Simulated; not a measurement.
Molecular dynamics of Ba2SrIrO6

Input:

```yaml
accuracy: low
crystal:
  lattice:
    - [-3.03433, -1.751871, 9.802941]
    - [3.03433, -1.751871, 9.802941]
    - [0.0, 3.503742, 9.802941]
  atoms:
    - { symbol: Ba, position: [0.12525, 0.12525, 0.12525] }
    - { symbol: Ba, position: [0.37475, 0.37475, 0.37475] }
    - { symbol: Sr, position: [0.0, 0.0, 0.0] }
    - { symbol: Ir, position: [0.25, 0.25, 0.25] }
    - { symbol: O, position: [0.13735, 0.13735, 0.58485] }
    - { symbol: O, position: [0.58485, 0.13735, 0.13735] }
    - { symbol: O, position: [0.13735, 0.58485, 0.13735] }
    - { symbol: O, position: [0.36265, 0.36265, 0.91515] }
    - { symbol: O, position: [0.36265, 0.91515, 0.36265] }
    - { symbol: O, position: [0.91515, 0.36265, 0.36265] }
    - { symbol: Ba, position: [0.62525, 0.62525, 0.62525] }
    - { symbol: Ba, position: [0.87475, 0.87475, 0.87475] }
    - { symbol: Sr, position: [0.5, 0.5, 0.5] }
    - { symbol: Ir, position: [0.75, 0.75, 0.75] }
    - { symbol: O, position: [0.63735, 0.63735, 0.08485] }
    - { symbol: O, position: [0.08485, 0.63735, 0.63735] }
    - { symbol: O, position: [0.63735, 0.08485, 0.63735] }
    - { symbol: O, position: [0.86265, 0.86265, 0.41515] }
    - { symbol: O, position: [0.86265, 0.41515, 0.86265] }
    - { symbol: O, position: [0.41515, 0.86265, 0.86265] }
basis:
  ecutwfc: 420.0
kpoints:
  mp_grid: { grid: [3, 3, 3] }
hamiltonian:
  xc: pbe
scf:
  occupations: { method: fermi_dirac, width: 0.17 }
  lower_state_search: "off"
md:
  timestep: 1.5
  n_steps: 120
  ensemble: nvt_langevin
  temperature: 2000.0
  initial_velocities: maxwell_boltzmann
  seed: 275661
  friction: 0.02
```

Command:

```bash
$ dft run input.yaml --threads 4 --pin off --max-ram 10240MiB --backend cpu --events-out ev --progress --plain --runs-dir out
```

It starts from an unrelaxed structure (largest force component 0.74 eV/Å).

Output, in part (one step line in 5):

```
md step     0: t =     0.00 fs  T =  1900.0 K  F+E_penalty+E_count = -61578.08118131 eV  E_kin = 4.911880 eV  (9 SCF iters)
md step     5: t =     7.50 fs  T =  1668.2 K  F+E_penalty+E_count = -61577.53389810 eV  E_kin = 4.312711 eV  (9 SCF iters)
md step    10: t =    15.00 fs  T =  1348.4 K  F+E_penalty+E_count = -61576.60489010 eV  E_kin = 3.485938 eV  (9 SCF iters)
md step    15: t =    22.50 fs  T =  1214.3 K  F+E_penalty+E_count = -61576.57603277 eV  E_kin = 3.139142 eV  (7 SCF iters)
md step    20: t =    30.00 fs  T =  1430.3 K  F+E_penalty+E_count = -61576.89417612 eV  E_kin = 3.697607 eV  (10 SCF iters)
md step    25: t =    37.50 fs  T =  1162.9 K  F+E_penalty+E_count = -61576.51630096 eV  E_kin = 3.006310 eV  (8 SCF iters)
md step    30: t =    45.00 fs  T =  1219.0 K  F+E_penalty+E_count = -61576.03912277 eV  E_kin = 3.151355 eV  (10 SCF iters)
md step    35: t =    52.50 fs  T =  1261.8 K  F+E_penalty+E_count = -61575.67138538 eV  E_kin = 3.261883 eV  (8 SCF iters)
md step    40: t =    60.00 fs  T =  1351.2 K  F+E_penalty+E_count = -61575.49757172 eV  E_kin = 3.493099 eV  (10 SCF iters)
md step    45: t =    67.50 fs  T =  1356.1 K  F+E_penalty+E_count = -61575.20989191 eV  E_kin = 3.505869 eV  (8 SCF iters)
md step    50: t =    75.00 fs  T =  1047.8 K  F+E_penalty+E_count = -61574.92878965 eV  E_kin = 2.708830 eV  (12 SCF iters)
md step    55: t =    82.50 fs  T =  1079.6 K  F+E_penalty+E_count = -61574.37874207 eV  E_kin = 2.790934 eV  (10 SCF iters)
md step    60: t =    90.00 fs  T =  1200.1 K  F+E_penalty+E_count = -61574.37448377 eV  E_kin = 3.102580 eV  (11 SCF iters)
md step    65: t =    97.50 fs  T =  1754.9 K  F+E_penalty+E_count = -61575.00719818 eV  E_kin = 4.536823 eV  (10 SCF iters)
md step    70: t =   105.00 fs  T =  1980.8 K  F+E_penalty+E_count = -61575.03378018 eV  E_kin = 5.120687 eV  (12 SCF iters)
md step    75: t =   112.50 fs  T =  1986.3 K  F+E_penalty+E_count = -61574.33938661 eV  E_kin = 5.134928 eV  (9 SCF iters)
md step    80: t =   120.00 fs  T =  1511.8 K  F+E_penalty+E_count = -61573.81321116 eV  E_kin = 3.908254 eV  (12 SCF iters)
md step    85: t =   127.50 fs  T =  1210.2 K  F+E_penalty+E_count = -61573.66543256 eV  E_kin = 3.128508 eV  (8 SCF iters)
md step    90: t =   135.00 fs  T =  1387.0 K  F+E_penalty+E_count = -61574.16920476 eV  E_kin = 3.585741 eV  (12 SCF iters)
md step    95: t =   142.50 fs  T =  2041.7 K  F+E_penalty+E_count = -61574.76055495 eV  E_kin = 5.278120 eV  (9 SCF iters)
md step   100: t =   150.00 fs  T =  2223.9 K  F+E_penalty+E_count = -61575.12771042 eV  E_kin = 5.749245 eV  (11 SCF iters)
md step   105: t =   157.50 fs  T =  2698.0 K  F+E_penalty+E_count = -61574.52962238 eV  E_kin = 6.974900 eV  (9 SCF iters)
md step   110: t =   165.00 fs  T =  2341.3 K  F+E_penalty+E_count = -61573.54564616 eV  E_kin = 6.052743 eV  (10 SCF iters)
md step   115: t =   172.50 fs  T =  1649.7 K  F+E_penalty+E_count = -61572.89426091 eV  E_kin = 4.264883 eV  (9 SCF iters)
md step   120: t =   180.00 fs  T =  1748.2 K  F+E_penalty+E_count = -61573.11347876 eV  E_kin = 4.519371 eV  (10 SCF iters)
```

All steps were run. A run of 0.18 ps of so small a system gives no equilibrium averages. Limits of this set-up: coarse k mesh, low accuracy level.

Mean squared displacements from the first frame to the last, about the centre of mass: Ba 0.14 Å², Sr 0.05 Å², Ir 0.04 Å², O 0.18 Å².

Last frame:

```xyz
20
Lattice="-3.0343 -1.7519 9.8029 3.0343 -1.7519 9.8029 0.0000 3.5037 9.8029" Properties=species:S:1:pos:R:3
Ba 0.126 0.096 3.688
Ba -0.143 -0.136 11.298
Sr -0.073 0.167 0.005
Ir 0.190 0.179 7.343
O -0.075 1.557 8.723
O -1.437 -0.817 8.262
O 1.087 -0.937 8.449
O -0.083 1.795 15.708
O 1.617 -0.807 15.967
O -1.521 -0.963 15.963
Ba -0.056 0.186 17.876
Ba 0.410 -0.044 25.628
Sr 0.044 0.080 14.419
Ir 0.044 -0.175 21.954
O -0.041 -2.269 13.376
O 2.026 0.488 13.329
O -1.440 1.019 13.196
O 0.528 -1.719 20.942
O -1.650 0.152 20.456
O 1.188 0.992 20.890
```

The run took 27 min on 4 threads of Arm Neoverse V1, with other jobs on the host, peak memory 1.4 GiB.
